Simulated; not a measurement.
# YSi2Ni2: magnetic order and moments

The task, for YSi2Ni2: make a base run at the listed cell, then find which magnetic order is lowest.

Method: DFT PBE, scalar-relativistic, plane waves, PAW for the base; runs at other levels say so in their headings and inputs.

**1. Starting point**

Symmetry: I4/mmm, No. 139, tetragonal system. The conventional cell has a = 3.959 Å, b = 3.959 Å, c = 9.550 Å, α = 90.00°, β = 90.00°, γ = 90.00°. Y (site symmetry 4/mmm) is surrounded by 8 Si at 3.06 Å and 8 Ni at 3.10 Å. Si (site symmetry 4mm) is surrounded by 4 Ni at 2.29 Å and 1 Si at 2.48 Å and 4 Y at 3.06 Å. Around Ni (site symmetry -4m2) lie 4 Si at 2.29 Å.

As a file:

```
CELL_PARAMETERS angstrom
-1.97950 1.97950 4.77500
1.97950 -1.97950 4.77500
1.97950 1.97950 -4.77500
ATOMIC_POSITIONS crystal
Y 0.00000 0.00000 0.00000
Si 0.37000 0.37000 0.00000
Si 0.63000 0.63000 0.00000
Ni 0.75000 0.25000 0.50000
Ni 0.25000 0.75000 0.50000
```

Source of the structure: the Crystallography Open Database. It is taken as it stands there.

**2. A first look at the start**

The input, input.yaml:

```yaml
crystal:
  lattice:
    - [-1.9795, 1.9795, 4.775]
    - [1.9795, -1.9795, 4.775]
    - [1.9795, 1.9795, -4.775]
  atoms:
    - { symbol: "Y", position: [0.0, 0.0, 0.0] }
    - { symbol: Si, position: [0.37, 0.37, 0.0] }
    - { symbol: Si, position: [0.63, 0.63, 0.0] }
    - { symbol: Ni, position: [0.75, 0.25, 0.5], spin: 2.0 }
    - { symbol: Ni, position: [0.25, 0.75, 0.5], spin: 2.0 }
basis:
  ecutwfc: 420
kpoints:
  mp_grid: { grid: [6, 6, 6] }
hamiltonian:
  xc: pbe
scf:
  occupations: { method: gaussian, width: 0.1 }
output:
  forces: true
  stress: true
  eigenvalues: true
  populations: true
magnetization:
  spin_polarized: true
```

What it wrote (excerpt; [...] marks lines left out):

```text
Warning: RAYON_NUM_THREADS=2 ignored (pool sized by the plan → 2); use --threads N
[...]
Pseudopotentials: kind: paw
Pseudopotential: Y, paw, valence charge 11, recommended cutoff 420 eV (normal), Y.paw
Pseudopotential: Si, paw, valence charge 4, recommended cutoff 420 eV (normal), Si.paw
Pseudopotential: Ni, paw, valence charge 18, recommended cutoff 420 eV (normal), Ni.paw
Functional definition: PBE
[...]
Crystal: 5 atoms, lattice volume = 74.842 Å³
Basis set: ecut = 420 eV, 1491 PW (Γ), exchange–correlation on 80×80×80 points (8 copies of the dense FFT grid, shifted against one another)
Bands: 36, of which v1, the nominal top of the filled ones, is band 28 counted from 1 (27 counted from 0)
Symmetry: 16 space group operations
Space group: I4/mmm (ITA 139), of the structure as read, at distance tolerance 4.2e-5 Å
Magnetic group: BNS 139.531 (UNI 1191), of the structure as read, at distance tolerance 4.2e-5 Å
k-points: 30 of 216
[...]
Starting moments: Σ|m| = 4 μB on 2 of 5 sites
[...]
SCF iter   1: F=—  HF=-16805.472050 eV  |F-HF|=—  |Δ(HF+E_count)|=         —  Δρ=1.57e-1 (↑1.57e-1 ↓3.07e-2)  dr2=1.27e1  dr2_m=4.88e0  M=1.544 μB ∫|m|=1.810 μB  β_m=0.30  ethr=3.10e-3  ⟨swp⟩=6.0  Hψ=8327  notcnv=0
[...]
spin=Collinear: Kerker preconditioning applied to the charge; magnetization (m = ρ↑ − ρ↓) channel mixes plain (no charge-response kernel on spin).
[...]
SCF iter  13: F=-16804.044493 eV  HF=-16804.044493 eV  |F-HF|=1.96e-9  |Δ(HF+E_count)|=  2.69e-10  Δρ=9.57e-7 (↑9.57e-7 ↓8.91e-7)  dr2=2.17e-9  dr2_m=9.38e-13  M=-0.000 μB ∫|m|=0.000 μB  ethr=2.17e-12  ⟨swp⟩=7.0  Hψ=6512  notcnv=0
[...]
WARN: the starting moments were not kept: the SCF closed with an absolute magnetisation of 1.4e-6 μB, where they sum to 4 μB in size (2 sites). That is at most 0.1 of that sum. Measured as dr2_m measures the in/out step, that magnetisation stands 1.0e-12 eV from none, at or under the [...]
SCF converged after 13 iterations
Magnetization: -0.0000 μB (27.5000 up, 27.5000 down)
Absolute magnetization: 0.0000 μB (∫|ρ↑−ρ↓|, with the PAW one-centre terms)
Spin contamination: 0.0000 ħ² per cell (⟨S²⟩ above its minimum at these occupations)
Per-site moments (μB) at R_I (Å): [(-1.42119431686467e-7, 1.2632311765586248), (-4.526241261732628e-9, 0.9435107955339261), (-4.52624137644506e-9, 0.9435107955339261), (-3.874775740203989e-7, 0.9435107955339261), (-3.874775740987876e-7, 0.9435107955339261)]
Free energy (F): -16804.044493 eV
[...]
E sigma→0 (E₀):  -16804.037498 eV
Entropy (-TS):   -0.013990 eV (-2.798 meV/atom)
Fermi energy:    13.361526 eV
[...]
--- Forces (eV/Å), atoms counted from 1 ---
  atom   1  Y     -0.00000000     0.00000000     0.00000000
  atom   2  Si    -0.00000000    -0.00000000     0.43071175
  atom   3  Si     0.00000000     0.00000000    -0.43071175
  atom   4  Ni    -0.00000000     0.00000000     0.00000000
  atom   5  Ni     0.00000000    -0.00000000     0.00000000
[...]
--- Stress (GPa, compression-positive) ---
        1.942701      -0.000000       0.000000
       -0.000000       1.942701      -0.000000
        0.000000       0.000000      -0.049864
  P = ⅓ Tr σ = 1.2785 GPa (12.785 kbar)
--- Band table (eV; the first three rows and the last of 60) ---
[...]
--- Löwdin populations: 5 sites ---
  site symbol       q [e]    m [muB]
     0      Y     10.7137    -0.0000
     1     Si      4.3876    -0.0000
     2     Si      4.3876    -0.0000
     3     Ni     17.4913    -0.0000
     4     Ni     17.4913    -0.0000
  spilling = 0.009610 (of n_electrons = 55.000000)
```

Run time: 4.1 s. Hardware: 2 threads of an x86-64 CPU, shared host; peak memory 0.57 GiB.

By site:

| atom | Löwdin electrons |
| --- | --- |
| Y1 | 10.71 |
| Si2 | 4.39 |
| Si3 | 4.39 |
| Ni4 | 17.49 |
| Ni5 | 17.49 |

The Löwdin counts miss 0.53 of the 55 electrons, which the atomic orbitals do not span, so they are no charges.

From the probe: pressure 1.3 GPa, largest force 0.43 eV/Å, gap on this mesh none (metal). By this gap the next run takes a mesh of 12×12×12.

**3. The base run**

The input, input.yaml:

```yaml
crystal:
  lattice:
    - [-1.9795, 1.9795, 4.775]
    - [1.9795, -1.9795, 4.775]
    - [1.9795, 1.9795, -4.775]
  atoms:
    - { symbol: "Y", position: [0.0, 0.0, 0.0] }
    - { symbol: Si, position: [0.37, 0.37, 0.0] }
    - { symbol: Si, position: [0.63, 0.63, 0.0] }
    - { symbol: Ni, position: [0.75, 0.25, 0.5] }
    - { symbol: Ni, position: [0.25, 0.75, 0.5] }
basis:
  ecutwfc: 420
kpoints:
  mp_grid: { grid: [12, 12, 12] }
hamiltonian:
  xc: pbe
scf:
  occupations: { method: gaussian, width: 0.1 }
output:
  forces: true
  stress: true
  eigenvalues: true
  populations: true
```

What it wrote (excerpt; [...] marks lines left out):

```text
Warning: RAYON_NUM_THREADS=2 ignored (pool sized by the plan → 2); use --threads N
[...]
Pseudopotentials: kind: paw
Pseudopotential: Y, paw, valence charge 11, recommended cutoff 420 eV (normal), Y.paw
Pseudopotential: Si, paw, valence charge 4, recommended cutoff 420 eV (normal), Si.paw
Pseudopotential: Ni, paw, valence charge 18, recommended cutoff 420 eV (normal), Ni.paw
Functional definition: PBE
[...]
Crystal: 5 atoms, lattice volume = 74.842 Å³
Basis set: ecut = 420 eV, 1491 PW (Γ), exchange–correlation on 80×80×80 points (8 copies of the dense FFT grid, shifted against one another)
Bands: 33, of which v1, the nominal top of the filled ones, is band 28 counted from 1 (27 counted from 0)
Symmetry: 16 space group operations
Space group: I4/mmm (ITA 139), of the structure as read, at distance tolerance 4.2e-5 Å
k-points: 163 of 1728
[...]
SCF converged after 7 iterations
Free energy (F): -16804.039332 eV
[...]
E sigma→0 (E₀):  -16804.030958 eV
Entropy (-TS):   -0.016750 eV (-3.350 meV/atom)
Fermi energy:    13.349734 eV
[...]
--- Forces (eV/Å), atoms counted from 1 ---
  atom   1  Y     -0.00000000     0.00000000     0.00000000
  atom   2  Si     0.00000000    -0.00000000     0.43924337
  atom   3  Si     0.00000000    -0.00000000    -0.43924337
  atom   4  Ni     0.00000000    -0.00000000     0.00000000
  atom   5  Ni    -0.00000000    -0.00000000     0.00000000
[...]
--- Stress (GPa, compression-positive) ---
        1.800477      -0.000000      -0.000000
       -0.000000       1.800477      -0.000000
        0.000000       0.000000       0.276096
  P = ⅓ Tr σ = 1.2924 GPa (12.924 kbar)
--- Band table (eV; the first three rows and the last of 163) ---
[...]
--- Löwdin populations: 5 sites ---
  site symbol       q [e]
     0      Y     10.7131
     1     Si      4.3874
     2     Si      4.3874
     3     Ni     17.4907
     4     Ni     17.4907
  spilling = 0.009648 (of n_electrons = 55.000000)
```

It took 5.9 s on 2 threads of an x86-64 CPU, shared host; peak memory 0.66 GiB.

By site:

| atom | Löwdin electrons |
| --- | --- |
| Y1 | 10.71 |
| Si2 | 4.39 |
| Si3 | 4.39 |
| Ni4 | 17.49 |
| Ni5 | 17.49 |

The Löwdin counts miss 0.53 of the 55 electrons, which the atomic orbitals do not span, so they are no charges.

This run gives -3360.8062 eV/atom at zero smearing, pressure 1.29 GPa, largest force 0.439 eV/Å and no gap on the mesh.

**4. Magnetic start: large parallel starting moments**

input.yaml: that of step 3 with these lines changed.

```diff
@@ -9,4 +9,4 @@
     - { symbol: Si, position: [0.63, 0.63, 0.0] }
-    - { symbol: Ni, position: [0.75, 0.25, 0.5] }
-    - { symbol: Ni, position: [0.25, 0.75, 0.5] }
+    - { symbol: Ni, position: [0.75, 0.25, 0.5], spin: 3.5 }
+    - { symbol: Ni, position: [0.25, 0.75, 0.5], spin: 3.5 }
 basis:
@@ -19,2 +19,3 @@
   occupations: { method: gaussian, width: 0.1 }
+  lower_state_search: "off"
 output:
@@ -24 +25,3 @@
   populations: true
+magnetization:
+  spin_polarized: true
```

What it wrote (excerpt; [...] marks lines left out):

```text
Warning: RAYON_NUM_THREADS=2 ignored (pool sized by the plan → 2); use --threads N
[...]
Pseudopotentials: kind: paw
Pseudopotential: Y, paw, valence charge 11, recommended cutoff 420 eV (normal), Y.paw
Pseudopotential: Si, paw, valence charge 4, recommended cutoff 420 eV (normal), Si.paw
Pseudopotential: Ni, paw, valence charge 18, recommended cutoff 420 eV (normal), Ni.paw
Functional definition: PBE
[...]
Crystal: 5 atoms, lattice volume = 74.842 Å³
Basis set: ecut = 420 eV, 1491 PW (Γ), exchange–correlation on 80×80×80 points (8 copies of the dense FFT grid, shifted against one another)
Bands: 38, of which v1, the nominal top of the filled ones, is band 28 counted from 1 (27 counted from 0)
Symmetry: 16 space group operations
Space group: I4/mmm (ITA 139), of the structure as read, at distance tolerance 4.2e-5 Å
Magnetic group: BNS 139.531 (UNI 1191), of the structure as read, at distance tolerance 4.2e-5 Å
k-points: 163 of 1728
[...]
Starting moments: Σ|m| = 7 μB on 2 of 5 sites
[...]
WARN: the starting moments were not kept: the SCF closed with an absolute magnetisation of 4.0e-6 μB, where they sum to 7 μB in size (2 sites). That is at most 0.1 of that sum. Measured as dr2_m measures the in/out step, that magnetisation stands 7.9e-12 eV from none, at or under the [...]
Free energy (F): -16804.039332 eV
[...]
E sigma→0 (E₀):  -16804.030958 eV
Entropy (-TS):   -0.016750 eV (-3.350 meV/atom)
Fermi energy:    13.349748 eV
[...]
--- Forces (eV/Å), atoms counted from 1 ---
  atom   1  Y     -0.00000000     0.00000000    -0.00000000
  atom   2  Si     0.00000000     0.00000000     0.43919814
  atom   3  Si     0.00000000     0.00000000    -0.43919814
  atom   4  Ni    -0.00000000    -0.00000000     0.00000000
  atom   5  Ni     0.00000000     0.00000000     0.00000000
[...]
--- Stress (GPa, compression-positive) ---
        1.800431       0.000000       0.000000
        0.000000       1.800431      -0.000000
        0.000000       0.000000       0.275904
  P = ⅓ Tr σ = 1.2923 GPa (12.923 kbar)
--- Band table (eV; the first three rows and the last of 326) ---
[...]
--- Löwdin populations: 5 sites ---
  site symbol       q [e]    m [muB]
     0      Y     10.7131     0.0000
     1     Si      4.3874    -0.0000
     2     Si      4.3874    -0.0000
     3     Ni     17.4907    -0.0000
     4     Ni     17.4907    -0.0000
  spilling = 0.009649 (of n_electrons = 55.000000)
```

Wall time 23 s (2 threads of an x86-64 CPU, shared host); peak memory 0.89 GiB.

Result: -3360.8062 eV/atom at zero smearing, pressure 1.29 GPa, largest force 0.439 eV/Å and no gap on the mesh. The moments have vanished. The log warns that the starting moments were lost.

(Part 1 of 2 ends here.)
